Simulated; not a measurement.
# C₄H₉B: a spread of methods and bases

How do the results and run time of C₄H₉B respond when the settings are drawn wide?

Method: the settings change from run to run; program: unnamed code, Gaussian basis.

### 1 The molecule

The structure was relaxed beforehand with PBE0-D4 in a triple-zeta def2 set.

SMILES `C=CB(C)C`, 14 atoms, charge 0, spin multiplicity 1.

Atoms are counted from 1 here; the program's logs count them from 0.

Bond lengths: C1–C2 1.335 Å, C1–H6 1.086 Å, C1–H7 1.087 Å, C2–B3 1.558 Å, C2–H8 1.091 Å, B3–C4 1.567 Å, B3–C5 1.570 Å, C4–H9 1.097 Å, C4–H10 1.097 Å, C4–H11 1.091 Å, C5–H12 1.092 Å, C5–H13 1.098 Å, C5–H14 1.097 Å. Angles: C2–C1–H6 121.5°, C2–C1–H7 122.6°, H6–C1–H7 115.9°, C1–C2–B3 124.2°, C1–C2–H8 116.8°, B3–C2–H8 119.0°, C2–B3–C4 122.6°, C2–B3–C5 117.7°, C4–B3–C5 119.7°, B3–C4–H9 109.2°, B3–C4–H10 109.2°, B3–C4–H11 116.7°, H9–C4–H10 104.8°, H9–C4–H11 108.1°, H10–C4–H11 108.1°, B3–C5–H12 115.2°, B3–C5–H13 109.9°, B3–C5–H14 109.9° and more.

### 2 PBE/6-31G*

Options: density fitting with cc-pVTZ-jkfit, the search for lower states set to light.

in.yaml

```yaml
crystal:
  periodic: [false, false, false]
  atoms:
    - {symbol: C, position_ang: [-2.208707, -0.327416, 0.127694]}
    - {symbol: C, position_ang: [-1.184422, 0.250678, -0.503018]}
    - {symbol: B, position_ang: [0.307126, 0.092650, -0.079668]}
    - {symbol: C, position_ang: [0.747263, -0.769872, 1.152194]}
    - {symbol: C, position_ang: [1.392194, 0.834970, -0.937843]}
    - {symbol: H, position_ang: [-2.054968, -0.958347, 0.998292]}
    - {symbol: H, position_ang: [-3.239852, -0.200764, -0.191027]}
    - {symbol: H, position_ang: [-1.425445, 0.869073, -1.368989]}
    - {symbol: H, position_ang: [1.316823, -0.141342, 1.848115]}
    - {symbol: H, position_ang: [1.459231, -1.536156, 0.821201]}
    - {symbol: H, position_ang: [-0.046919, -1.264132, 1.713668]}
    - {symbol: H, position_ang: [2.422405, 0.699993, -0.602969]}
    - {symbol: H, position_ang: [1.325719, 0.510731, -1.984263]}
    - {symbol: H, position_ang: [1.176755, 1.910734, -0.964388]}
basis:
  gaussian: {orbitals: "6-31G*", fitting: {mean_field: cc-pVTZ-jkfit}}
hamiltonian: {xc: {name: PBE}}
scf: {lower_state_search: light}
```

The run is started by

```sh
dft run in.yaml --threads 4 --pin off --events-out ev --progress --plain --max-ram 10444MiB
```

What it wrote:

```text
Functional definition: PBE
  name "PBE"
  cite "Perdew, Burke & Ernzerhof, Phys. Rev. Lett. 77, 3865 (1996) doi:10.1103/PhysRevLett.77.3865"
  parent pbe
  parameter kappa = 0.804
  parameter beta = 0.06672455060314922
  exchange = pbe_x(kappa = kappa, mu = beta*pi^2/3)
  correlation = pbe_c(beta = beta)
665 factors; integrals over basis functions are off by at most 1.5e-1 eV
mean field evaluation 1: about -4949.9952 eV, gradient 7.4e1 eV
mean field evaluation 2: about -4939.2709 eV, gradient 9.4e1 eV
mean field evaluation 4: about -4963.0990 eV, gradient 1.0e1 eV
mean field evaluation 8: about -4963.3665 eV, gradient 6.6e-2 eV
mean field -4963.36654374 eV, -182.4003561918 hartree, gradient 5.7e-5 eV, S^2 0.000000; 0 other end points of the search recorded, 0 dependent functions left out
reference -4963.36656744 eV, -182.4003570626 hartree; 19, 19 occupied and 74, 74 virtual orbitals, 665 factors
Total energy: -4963.36656744 eV, -182.4003570626 hartree
```

Run time: 0.65 s. Hardware: 4 threads of Arm Neoverse V2, shared host.

### 3 B97/def2-mTZVPP

This run has density fitting with cc-pVTZ-jkfit, high accuracy.

Edit in.yaml of step 2 so:

```diff
@@ -18,4 +18,5 @@
 basis:
-  gaussian: {orbitals: "6-31G*", fitting: {mean_field: cc-pVTZ-jkfit}}
-hamiltonian: {xc: {name: PBE}}
-scf: {lower_state_search: light}
+  gaussian: {orbitals: def2-mTZVPP, fitting: {mean_field: cc-pVTZ-jkfit}}
+hamiltonian: {xc: {name: B97}}
+accuracy: high
+output: {forces: true}
```

The command is unchanged.

What it wrote, shortened:

```text
Functional definition: B97
  name "B97"
  cite "Becke, J. Chem. Phys. 107, 8554 (1997) doi:10.1063/1.475007"
[...]
      + integral(e_c_pw_opposite_spin*poly(b97_u_opposite, cos0, cos1, cos2))
665 factors; integrals over basis functions are off by at most 2.3e-1 eV
[...]
mean field -4971.05994984 eV, -182.6830836511 hartree, gradient 6.8e-8 eV, S^2 0.000000; 0 other end points of the search recorded, 0 dependent functions left out
[...]
reference -4971.05995234 eV, -182.6830837432 hartree; 19, 19 occupied and 121, 121 virtual orbitals, 665 factors
Total energy: -4971.05995234 eV, -182.6830837432 hartree
Atom 0 at    -2.208707    -0.327416     0.127694 Å, force    -0.299172    -0.139146     0.144061 eV/Å
Atom 1 at    -1.184422     0.250678    -0.503018 Å, force     0.169306     0.142588    -0.163316 eV/Å
[...]
Atom 4 at     1.392194     0.834970    -0.937843 Å, force     0.051783     0.041258    -0.045575 eV/Å
Atom 5 at    -2.054968    -0.958347     0.998292 Å, force    -0.031182    -0.035954     0.043113 eV/Å
Atom 6 at    -3.239852    -0.200764    -0.191027 Å, force    -0.067287    -0.000242    -0.008488 eV/Å
Atom 7 at    -1.425445     0.869073    -1.368989 Å, force    -0.022674     0.040538    -0.060156 eV/Å
Atom 8 at     1.316823    -0.141342     1.848115 Å, force     0.045317     0.035771     0.077427 eV/Å
Atom 9 at     1.459231    -1.536156     0.821201 Å, force     0.057932    -0.078587    -0.006902 eV/Å
Atom 10 at    -0.046919    -1.264132     1.713668 Å, force    -0.035532    -0.047858     0.059470 eV/Å
Atom 11 at     2.422405     0.699993    -0.602969 Å, force     0.091640     0.001319     0.011838 eV/Å
Atom 12 at     1.325719     0.510731    -1.984263 Å, force     0.019490    -0.020157    -0.096409 eV/Å
Atom 13 at     1.176755     1.910734    -0.964388 Å, force     0.007930     0.099214    -0.009380 eV/Å
Dipole moment:    -0.077057    -0.010941     0.002878 e Å
```

Wall time 12 s (4 threads of Arm Neoverse V2, shared host).

Largest force 0.360 eV/Å, dipole 0.37 D.

### 4 wB97X-V/cc-pVTZ-DK

Set apart from the defaults: atoms shaken by 0.08 Å, finite nuclei, relativity set to scalar.

in.yaml

```yaml
crystal:
  periodic: [false, false, false]
  atoms:
    - {symbol: C, position_ang: [-2.117522, -0.280839, -0.010213]}
    - {symbol: C, position_ang: [-1.133208, 0.304231, -0.700696]}
    - {symbol: B, position_ang: [0.142086, 0.106365, -0.123647]}
    - {symbol: C, position_ang: [0.828753, -0.799956, 1.229128]}
    - {symbol: C, position_ang: [1.297918, 0.937705, -0.864883]}
    - {symbol: H, position_ang: [-2.098915, -1.013082, 1.072894]}
    - {symbol: H, position_ang: [-3.259547, -0.315127, -0.173430]}
    - {symbol: H, position_ang: [-1.497894, 0.845685, -1.279468]}
    - {symbol: H, position_ang: [1.340310, -0.146843, 1.916029]}
    - {symbol: H, position_ang: [1.571403, -1.533022, 0.783021]}
    - {symbol: H, position_ang: [-0.168299, -1.240101, 1.664600]}
    - {symbol: H, position_ang: [2.391104, 0.636046, -0.589021]}
    - {symbol: H, position_ang: [1.440749, 0.525571, -2.045453]}
    - {symbol: H, position_ang: [1.115027, 1.900389, -0.896725]}
basis:
  gaussian: {orbitals: cc-pVTZ-DK, nuclear_model: gaussian}
hamiltonian: {xc: {name: wB97X-V}, pseudopotentials: {relativity: scalar}}
output: {forces: true}
```

Launched as before.

What it wrote, shortened:

```text
Functional definition: wB97X-V
  name "wB97X-V"
  cite "Mardirossian & Head-Gordon, Phys. Chem. Chem. Phys. 16, 9904 (2014) doi:10.1039/C3CP54374A"
  cite "Becke, J. Chem. Phys. 107, 8554 (1997) doi:10.1063/1.475007"
  cite "Vydrov & Van Voorhis, J. Chem. Phys. 133, 244103 (2010) doi:10.1063/1.3521275"
[...]
      + integral(e_c_pw_opposite_spin*poly(b97_u_opposite, cos0, cos1)) + vv10(b, c)
1413 factors; their error is unknown
384 factors; integrals over basis functions are off by at most 1.3e-5 eV
[...]
mean field -4968.77528651 eV, -182.5991238223 hartree, gradient 5.4e-5 eV, S^2 0.000000; 0 other end points of the search recorded, 0 dependent functions left out
[...]
reference -4968.77528437 eV, -182.5991237437 hartree; 19, 19 occupied and 257, 257 virtual orbitals, 1413 factors
Total energy: -4968.77528437 eV, -182.5991237437 hartree
Relativity: scalar
[...]
Atom 4 at     1.297918     0.937705    -0.864883 Å, force     3.536999    -7.501313    -2.566173 eV/Å
Atom 5 at    -2.098915    -1.013082     1.072894 Å, force     0.959599     2.207204    -3.434859 eV/Å
Atom 6 at    -3.259547    -0.315127    -0.173430 Å, force     1.802040     0.849211    -0.557574 eV/Å
Atom 7 at    -1.497894     0.845685    -1.279468 Å, force    -4.570569     8.805200   -10.281784 eV/Å
Atom 8 at     1.340310    -0.146843     1.916029 Å, force     0.053381     0.329976     0.267089 eV/Å
Atom 9 at     1.571403    -1.533022     0.783021 Å, force    -1.116896     0.553367     0.681423 eV/Å
Atom 10 at    -0.168299    -1.240101     1.664600 Å, force     2.545286     0.075797    -0.104945 eV/Å
Atom 11 at     2.391104     0.636046    -0.589021 Å, force    -1.829960     1.129131     0.306543 eV/Å
Atom 12 at     1.440749     0.525571    -2.045453 Å, force    -1.102359     1.237400     2.716415 eV/Å
Atom 13 at     1.115027     1.900389    -0.896725 Å, force    -0.559244     5.171916    -0.310735 eV/Å
Dipole moment:    -0.341523     0.023740    -0.029867 e Å
```

Run time: 11 s. Hardware: 4 threads of Arm Neoverse V2, shared host; peak memory 1 GiB.

Largest force 14.288 eV/Å, dipole 1.65 D.

### 5 RPBE/aug-cc-pVDZ

in.yaml

```yaml
crystal:
  periodic: [false, false, false]
  atoms:
    - {symbol: C, position_ang: [-2.208707, -0.327416, 0.127694]}
    - {symbol: C, position_ang: [-1.184422, 0.250678, -0.503018]}
    - {symbol: B, position_ang: [0.307126, 0.092650, -0.079668]}
    - {symbol: C, position_ang: [0.747263, -0.769872, 1.152194]}
    - {symbol: C, position_ang: [1.392194, 0.834970, -0.937843]}
    - {symbol: H, position_ang: [-2.054968, -0.958347, 0.998292]}
    - {symbol: H, position_ang: [-3.239852, -0.200764, -0.191027]}
    - {symbol: H, position_ang: [-1.425445, 0.869073, -1.368989]}
    - {symbol: H, position_ang: [1.316823, -0.141342, 1.848115]}
    - {symbol: H, position_ang: [1.459231, -1.536156, 0.821201]}
    - {symbol: H, position_ang: [-0.046919, -1.264132, 1.713668]}
    - {symbol: H, position_ang: [2.422405, 0.699993, -0.602969]}
    - {symbol: H, position_ang: [1.325719, 0.510731, -1.984263]}
    - {symbol: H, position_ang: [1.176755, 1.910734, -0.964388]}
basis:
  gaussian: {orbitals: aug-cc-pVDZ}
hamiltonian: {xc: {name: RPBE}}
output: {forces: true}
```

Same command.

What it wrote, shortened:

```text
Functional definition: RPBE
  name "RPBE"
  cite "Hammer, Hansen & Nørskov, Phys. Rev. B 59, 7413 (1999) doi:10.1103/PhysRevB.59.7413"
  cite "Perdew, Burke & Ernzerhof, Phys. Rev. Lett. 77, 3865 (1996) doi:10.1103/PhysRevLett.77.3865"
[...]
1707 factors; their error is unknown
[...]
mean field -4971.93027957 eV, -182.7150676788 hartree, gradient 4.9e-5 eV, S^2 0.000000; 0 other end points of the search recorded, 0 dependent functions left out
[...]
reference -4971.93039087 eV, -182.7150717692 hartree; 19, 19 occupied and 177, 177 virtual orbitals, 1707 factors
Total energy: -4971.93039087 eV, -182.7150717692 hartree
Atom 0 at    -2.208707    -0.327416     0.127694 Å, force    -0.721078    -0.359616     0.380484 eV/Å
Atom 1 at    -1.184422     0.250678    -0.503018 Å, force     0.740750     0.352294    -0.362983 eV/Å
[...]
Atom 4 at     1.392194     0.834970    -0.937843 Å, force    -0.008869    -0.066245     0.094427 eV/Å
Atom 5 at    -2.054968    -0.958347     0.998292 Å, force     0.002987    -0.299186     0.402104 eV/Å
Atom 6 at    -3.239852    -0.200764    -0.191027 Å, force    -0.510983     0.041369    -0.128400 eV/Å
Atom 7 at    -1.425445     0.869073    -1.368989 Å, force    -0.110670     0.289523    -0.407359 eV/Å
Atom 8 at     1.316823    -0.141342     1.848115 Å, force     0.257639     0.243380     0.307280 eV/Å
Atom 9 at     1.459231    -1.536156     0.821201 Å, force     0.317061    -0.328507    -0.113924 eV/Å
Atom 10 at    -0.046919    -1.264132     1.713668 Å, force    -0.312780    -0.230206     0.268788 eV/Å
Atom 11 at     2.422405     0.699993    -0.602969 Å, force     0.465739    -0.042171     0.125406 eV/Å
Atom 12 at     1.325719     0.510731    -1.984263 Å, force    -0.016359    -0.113819    -0.458897 eV/Å
Atom 13 at     1.176755     1.910734    -0.964388 Å, force    -0.077059     0.464633    -0.037572 eV/Å
Dipole moment:    -0.076716    -0.011113     0.003299 e Å
```

Wall time 3 s (4 threads of Arm Neoverse V2, shared host).

Largest force 0.897 eV/Å, dipole 0.37 D.

(Continued in part 2 of 2.)
